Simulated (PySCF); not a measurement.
# para-Fluorobenzonitrile (C7H4FN): NMR shifts in gas and solvents

Aim: compute the NMR shifts of para-Fluorobenzonitrile (C7H4FN) (`N#Cc1ccc(F)cc1`), and see what a dielectric continuum does where one was used.

Programs: PySCF 2.14.0, with density-fitted response routines of our own. Each step states its level of theory. These are calculated values for one molecule, in the gas phase or a continuum, unless marked as measured. Atoms are numbered from 0 throughout.

**Measured values to compare with.**

G. Saielli, R. Bini, A. Bagno, Computational 19F NMR. 2. Organic compounds, RSC Adv. 2014, ESI (exp. from Berger-Braun-Kalinowski 1994 and Everett 1995) reports: 19F shift of F6 against CFCl3 (phase not stated) -103 ppm.

The runs below are set against these values where they give the same quantity.

**1. The starting structure**

13 atoms, charge 0, multiplicity 1; geometry from: GFN2-xTB. The atoms were then displaced at random by about 0.01 Å, so the start is not that level's minimum.

Bonds of the start (Å): N0–C1 1.17, C1–C2 1.43, C2–C3 1.36, C3–C4 1.41, C4–C5 1.40, C5–F6 1.33, C5–C7 1.40, C7–C8 1.36, C8–C2 1.40, C3–H9 1.07, C4–H10 1.08, C7–H11 1.08, C8–H12 1.07.

**2. Optimising the geometry at PBE0-D3(BJ)/def2-TZVP**

What the job is given:

```
{"job": {"xc": "PBE0", "basis": "def2-TZVP", "d3": "d3bj", "grid": 2, "shake": 0.01, "kind": "geom"}, "charge": 0, "multiplicity": 1}
N      3.547830    -0.763480    -0.462850
C      2.409470    -0.509840    -0.321000
C      1.021450    -0.220230    -0.146140
C      0.158340    -1.260830    -0.015390
C     -1.218660    -0.991350     0.152450
C     -1.625740     0.343970     0.207510
F     -2.917660     0.610390     0.378760
C     -0.713130     1.396680     0.083840
C      0.609870     1.114410    -0.065540
H      0.466930    -2.287700    -0.042490
H     -1.953510    -1.776220     0.272140
H     -1.081410     2.408380     0.139080
H      1.302020     1.918930    -0.190690
```

On the command line:

```sh
> OMP_NUM_THREADS=1 python probes_run.py task.json out
```

This one command runs all jobs of the session in turn.

Standard output:

```text
step   0  E = -423.41680057  max force = 0.051520
step   1  E = -423.41914994  max force = 0.010016
step   2  E = -423.42020882  max force = 0.011962
step   3  E = -423.42114048  max force = 0.007409
step   4  E = -423.42117042  max force = 0.007108
step   5  E = -423.42142078  max force = 0.002930
step   6  E = -423.42151218  max force = 0.000635
step   7  E = -423.42151597  max force = 0.000620
step   8  E = -423.42151851  max force = 0.000173
optimisation converged
```

It took 6.8 min on 1 thread of Arm Neoverse V1, shared host; peak memory 1.7 GiB.

Relaxation path:

| step | energy from step 0 (eV) | largest force component (eV/Å) |
| --- | --- | --- |
| 0 | 0.0000 | 2.6493 |
| 1 | -0.0639 | 0.5150 |
| 2 | -0.0927 | 0.6151 |
| 3 | -0.1181 | 0.3810 |
| 4 | -0.1189 | 0.3655 |
| 5 | -0.1257 | 0.1507 |
| 6 | -0.1282 | 0.0327 |
| 7 | -0.1283 | 0.0319 |
| 8 | -0.1284 | 0.0089 |

Distances of close pairs at the start and the end, largest changes first:

| bond | before (Å) | after (Å) | change (Å) |
| --- | --- | --- | --- |
| C2–C3 | 1.358 | 1.395 | +0.037 |
| C3–C4 | 1.413 | 1.382 | -0.031 |
| N0–C1 | 1.175 | 1.152 | -0.023 |
| C7–C8 | 1.361 | 1.382 | +0.021 |
| C5–C7 | 1.399 | 1.383 | -0.016 |
| C4–C5 | 1.397 | 1.383 | -0.014 |
| C8–H12 | 1.069 | 1.083 | +0.014 |
| C3–H9 | 1.073 | 1.083 | +0.010 |

The next job starts from the end point, and lists it.

| at the end point | value |
| --- | --- |
| point group (found at 0.08 Å tolerance) | C2v |
| rotational constants (GHz, main isotopes) | 5.695, 0.981, 0.837 |
| dipole moment (D) | 3.34 |

**3. NMR shieldings: PBE0/pcSseg-2**

What the job is given:

```
{"job": {"kind": "nmr", "xc": "PBE0", "basis": "pcSseg-2"}, "charge": 0, "multiplicity": 1}
N      3.554755    -0.686160    -0.482409
C      2.433870    -0.468273    -0.331423
C      1.045954    -0.201433    -0.143433
C      0.144339    -1.258591    -0.015209
C     -1.201387    -1.003620     0.168187
C     -1.626702     0.311288     0.220963
F     -2.923943     0.559050     0.398846
C     -0.755030     1.377537     0.096091
C      0.589675     1.115848    -0.087267
H      0.505522    -2.278111    -0.059913
H     -1.921525    -1.805105     0.270735
H     -1.134451     2.390112     0.143364
H      1.294856     1.930996    -0.188237
```

With the program's defaults for keys left out, this is: GIAO PBE0/pcSseg-2 NMR shielding, non-relativistic, gas phase.

Standard output:

```text
coarse grid: 12232 points
cycle   1  E = -423.3292083607  dE =  1.670e+00  |g| = 6.014e-01  |ddm| = 3.457e+00
cycle   2  E = -423.1789342234  dE =  1.503e-01  |g| = 1.053e+00  |ddm| = 2.019e+00
cycle   3  E = -423.3924646894  dE = -2.135e-01  |g| = 2.192e-01  |ddm| = 1.313e+00
cycle   4  E = -423.4018738328  dE = -9.409e-03  |g| = 7.256e-02  |ddm| = 1.923e-01
cycle   5  E = -423.4028578469  dE = -9.840e-04  |g| = 2.407e-02  |ddm| = 8.082e-02
cycle   6  E = -423.4029957007  dE = -1.379e-04  |g| = 5.562e-03  |ddm| = 2.460e-02
cycle   7  E = -423.4030031706  dE = -7.470e-06  |g| = 1.683e-03  |ddm| = 8.661e-03
final grid: 122544 points
cycle   8  E = -423.4070123593  dE = -1.026e-04  |g| = 6.193e-03  |ddm| = 7.329e-02
cycle   9  E = -423.4070070814  dE =  5.278e-06  |g| = 7.950e-03  |ddm| = 1.557e-02
cycle  10  E = -423.4070216639  dE = -1.458e-05  |g| = 1.459e-03  |ddm| = 6.956e-03
cycle  11  E = -423.4070220609  dE = -3.970e-07  |g| = 5.357e-04  |ddm| = 1.793e-03
cycle  12  E = -423.4070221130  dE = -5.215e-08  |g| = 2.994e-04  |ddm| = 6.220e-04
cycle  13  E = -423.4070221302  dE = -1.720e-08  |g| = 7.401e-05  |ddm| = 3.204e-04
cycle  14  E = -423.4070221313  dE = -1.055e-09  |g| = 2.351e-05  |ddm| = 6.492e-05
cycle  15  E = -423.4070221314  dE = -1.168e-10  |g| = 4.987e-06  |ddm| = 2.273e-05
converged SCF energy = -423.4070221314

GIAO shielding tensors (ppm)
atom      isotropic    diamagn.    paramagn.     s11        s22        s33       span
  0 N      -49.477     338.391    -387.868   -206.748   -179.812    238.130    444.878
  1 C       59.020     260.956    -201.936    -65.410    -49.529    292.000    357.409
  2 C       68.275     248.047    -179.772    -34.905     70.188    169.542    204.447
  3 C       39.852     255.395    -215.543    -69.193     18.804    169.944    239.137
  4 C       61.036     255.839    -194.802    -27.129     41.393    168.846    195.975
  5 C        7.808     251.238    -243.430    -83.648     22.728     84.345    167.993
  6 F      279.178     467.576    -188.398    194.864    274.849    367.820    172.956
  7 C       61.087     255.858    -194.771    -27.043     41.402    168.902    195.945
  8 C       39.922     255.391    -215.469    -69.043     18.770    170.039    239.082
  9 H       23.538      30.942      -7.403     20.234     22.618     27.763      7.529
 10 H       24.134      30.781      -6.647     20.934     24.135     27.332      6.398
 11 H       24.133      30.781      -6.648     20.936     24.139     27.326      6.390
 12 H       23.543      30.937      -7.394     20.233     22.632     27.764      7.531
```

It took 78 s on 1 thread of Arm Neoverse V1, shared host; peak memory 1.8 GiB.

Shifts follow as δ = σ(reference) − σ, with reference shieldings (ppm) from runs at the same level and on the same kind of geometry: 1H TMS 31.52, 13C TMS 186.0, 19F CFCl3 174.3, 15N NH3 263.8. The references are single molecules in the gas phase, so shifts against H2O, NH3, PH3, H3PO4 or CFCl3 are not on the usual liquid scales and can be off by tens of ppm. Atoms listed in one row are averaged.

| atoms | environment | σ (ppm) | δ (ppm) | measured |
| --- | --- | --- | --- | --- |
| C5 | aromatic carbon bearing fluorine | 7.8 | 178.2 | – |
| C3, C8 | aromatic CH | 39.9 | 146.1 | – |
| C1 | nitrile carbon | 59.0 | 127.0 | – |
| C4, C7 | aromatic CH | 61.1 | 125.0 | – |
| C2 | substituted aromatic carbon | 68.3 | 117.8 | – |
| H9, H12 | hydrogen on an aromatic CH | 23.54 | 7.98 | – |
| H10, H11 | hydrogen on an aromatic CH | 24.13 | 7.39 | – |
| N0 | nitrile nitrogen | -49.5 | 313.3 | – |
| F6 | aryl fluorine | 279.2 | -104.9 | -103.0 |

Measured values: G. Saielli, R. Bini, A. Bagno, Computational 19F NMR. 2. Organic compounds, RSC Adv. 2014, ESI (exp. from Berger-Braun-Kalinowski 1994 and Everett 1995), against CFCl3.

Charges from the same density, by scheme (e):

| atoms | Mulliken | IAO | Hirshfeld | ESP fit |
| --- | --- | --- | --- | --- |
| N0 | -0.13 | -0.24 | -0.22 | -0.45 |
| C1 | -0.06 | 0.14 | 0.08 | 0.33 |
| C2 | 0.28 | -0.06 | 0.00 | 0.00 |
| C3, C8 | -0.10 | -0.12 | -0.02 | -0.12 |
| C4, C7 | -0.11 | -0.19 | -0.06 | -0.30 |
| C5 | 0.43 | 0.32 | 0.10 | 0.45 |
| F6 | -0.26 | -0.26 | -0.07 | -0.21 |

Mayer bond orders: N0–C1 2.95, C1–C2 0.94, C2–C3 1.39, C3–C4 1.39, C4–C5 1.46, C5–F6 0.85, C5–C7 1.46, C7–C8 1.39, C8–C2 1.39.

Ring of atoms C2, C3, C4, C5, C7, C8: NICS(0) -10.2, NICS(1) -10.0, NICS(1)zz -27.1 ppm (means of both faces).

**4. NMR shieldings: KT3/pcSseg-2**

Settings changed since step 3:

```diff
@@ -1,2 +1,2 @@
-{"job": {"kind": "nmr", "xc": "PBE0", "basis": "pcSseg-2"}, "charge": 0, "multiplicity": 1}
+{"job": {"kind": "nmr", "xc": "KT3", "basis": "pcSseg-2", "pop": false}, "charge": 0, "multiplicity": 1}
 N      3.554755    -0.686160    -0.482409
```

Level: GIAO KT3/pcSseg-2 NMR shielding, non-relativistic, gas phase.

Standard output:

```text
coarse grid: 12232 points
cycle   1  E = -430.2105356368  dE =  1.419e+00  |g| = 7.623e-01  |ddm| = 4.302e+00
cycle   2  E = -429.8488730500  dE =  3.617e-01  |g| = 1.510e+00  |ddm| = 3.259e+00
cycle   3  E = -430.2709927630  dE = -4.221e-01  |g| = 4.751e-01  |ddm| = 2.444e+00
cycle   4  E = -430.3227693537  dE = -5.178e-02  |g| = 1.049e-01  |ddm| = 3.859e-01
cycle   5  E = -430.3244357516  dE = -1.666e-03  |g| = 5.257e-02  |ddm| = 1.344e-01
cycle   6  E = -430.3250518893  dE = -6.161e-04  |g| = 1.553e-02  |ddm| = 4.897e-02
cycle   7  E = -430.3251143525  dE = -6.246e-05  |g| = 5.780e-03  |ddm| = 2.506e-02
cycle   8  E = -430.3251235892  dE = -9.237e-06  |g| = 1.847e-03  |ddm| = 7.562e-03
final grid: 122544 points
cycle   9  E = -430.3369140753  dE = -5.188e-04  |g| = 1.771e-02  |ddm| = 5.266e-01
cycle  10  E = -430.3367964455  dE =  1.176e-04  |g| = 3.245e-02  |ddm| = 4.774e-02
cycle  11  E = -430.3369559006  dE = -1.595e-04  |g| = 3.069e-03  |ddm| = 3.237e-02
cycle  12  E = -430.3369567143  dE = -8.136e-07  |g| = 2.385e-03  |ddm| = 3.187e-03
cycle  13  E = -430.3369577757  dE = -1.061e-06  |g| = 9.066e-04  |ddm| = 2.355e-03
cycle  14  E = -430.3369579735  dE = -1.978e-07  |g| = 9.586e-05  |ddm| = 8.257e-04
cycle  15  E = -430.3369579755  dE = -1.995e-09  |g| = 4.822e-05  |ddm| = 1.422e-04
cycle  16  E = -430.3369579761  dE = -5.599e-10  |g| = 1.369e-05  |ddm| = 4.647e-05
converged SCF energy = -430.3369579761

GIAO shielding tensors (ppm)
atom      isotropic    diamagn.    paramagn.     s11        s22        s33       span
  0 N      -26.663     337.117    -363.780   -170.992   -147.237    238.240    409.232
  1 C       66.678     258.995    -192.317    -49.790    -34.592    284.416    334.205
  2 C       75.779     258.181    -182.403    -15.057     77.972    164.421    179.478
  3 C       49.770     258.961    -209.191    -48.525     33.775    164.060    212.586
  4 C       69.063     259.196    -190.133    -10.497     53.598    164.088    174.584
  5 C       16.010     254.462    -238.452    -60.175     26.553     81.651    141.826
  6 F      264.294     467.402    -203.109    182.268    262.837    347.776    165.508
  7 C       69.110     259.214    -190.104    -10.415     53.607    164.139    174.554
  8 C       49.840     258.962    -209.123    -48.383     33.745    164.158    212.541
  9 H       23.959      30.398      -6.439     20.767     23.382     27.727      6.960
 10 H       24.532      29.873      -5.341     21.529     24.741     27.326      5.797
 11 H       24.531      29.873      -5.342     21.530     24.744     27.319      5.789
 12 H       23.963      30.394      -6.432     20.766     23.395     27.727      6.961
```

Wall time 98 s (1 thread of Arm Neoverse V1, shared host); peak memory 1.4 GiB.

Key values: δ C5 167.2, C3 133.4, C1 116.6, C4 114.2, H9 7.67, H10 7.10 ppm (means over like atoms).

**5. Nuclear shieldings: wB97X-D/pcSseg-2**

Settings changed since step 4:

```diff
@@ -1,2 +1,2 @@
-{"job": {"kind": "nmr", "xc": "KT3", "basis": "pcSseg-2", "pop": false}, "charge": 0, "multiplicity": 1}
+{"job": {"kind": "nmr", "xc": "wB97X-D", "basis": "pcSseg-2", "pop": false}, "charge": 0, "multiplicity": 1}
 N      3.554755    -0.686160    -0.482409
```

Level: GIAO wB97X-D/pcSseg-2 NMR shielding, non-relativistic, gas phase.

Standard output:

```text
coarse grid: 12232 points
cycle   1  E = -423.6244728481  dE =  1.990e+00  |g| = 6.935e-01  |ddm| = 3.327e+00
cycle   2  E = -423.5477902541  dE =  7.668e-02  |g| = 9.797e-01  |ddm| = 1.668e+00
cycle   3  E = -423.7276028350  dE = -1.798e-01  |g| = 1.101e-01  |ddm| = 1.003e+00
cycle   4  E = -423.7293319172  dE = -1.729e-03  |g| = 6.877e-02  |ddm| = 1.147e-01
cycle   5  E = -423.7302736268  dE = -9.417e-04  |g| = 1.293e-02  |ddm| = 6.376e-02
cycle   6  E = -423.7303067557  dE = -3.313e-05  |g| = 3.571e-03  |ddm| = 1.369e-02
cycle   7  E = -423.7303097082  dE = -2.952e-06  |g| = 8.619e-04  |ddm| = 4.769e-03
final grid: 122544 points
cycle   8  E = -423.7366948774  dE = -2.588e-04  |g| = 1.022e-02  |ddm| = 1.029e-01
cycle   9  E = -423.7366902988  dE =  4.579e-06  |g| = 1.204e-02  |ddm| = 1.730e-02
cycle  10  E = -423.7367119103  dE = -2.161e-05  |g| = 1.177e-03  |ddm| = 8.926e-03
cycle  11  E = -423.7367119809  dE = -7.055e-08  |g| = 1.089e-03  |ddm| = 1.608e-03
cycle  12  E = -423.7367122322  dE = -2.514e-07  |g| = 1.450e-04  |ddm| = 9.918e-04
cycle  13  E = -423.7367122369  dE = -4.676e-09  |g| = 3.994e-05  |ddm| = 2.387e-04
cycle  14  E = -423.7367122376  dE = -7.019e-10  |g| = 1.967e-05  |ddm| = 8.218e-05
converged SCF energy = -423.7367122376

GIAO shielding tensors (ppm)
atom      isotropic    diamagn.    paramagn.     s11        s22        s33       span
  0 N      -48.288     336.604    -384.892   -209.134   -179.226    243.496    452.629
  1 C       59.019     259.923    -200.904    -66.817    -51.020    294.893    361.710
  2 C       66.417     248.738    -182.320    -40.557     70.327    169.482    210.038
  3 C       37.984     253.654    -215.670    -73.693     17.517    170.127    243.820
  4 C       59.920     253.793    -193.873    -30.023     40.935    168.847    198.869
  5 C        6.128     251.089    -244.961    -88.819     22.861     84.342    173.160
  6 F      286.898     468.755    -181.857    204.675    284.363    371.656    166.982
  7 C       59.975     253.811    -193.836    -29.925     40.939    168.909    198.834
  8 C       38.051     253.653    -215.602    -73.552     17.488    170.216    243.768
  9 H       23.617      31.077      -7.459     20.351     22.625     27.875      7.524
 10 H       24.227      30.836      -6.609     21.008     24.233     27.439      6.431
 11 H       24.226      30.834      -6.608     21.010     24.236     27.433      6.422
 12 H       23.622      31.069      -7.447     20.351     22.638     27.876      7.525
```

Run time: 96 s. Hardware: 1 thread of Arm Neoverse V1, shared host; peak memory 2.1 GiB.

Key values: δ C5 180.2, C3 148.3, C1 127.3, C4 126.3, H9 8.01, H10 7.41 ppm (means over like atoms).

[end of part 1 of 2]
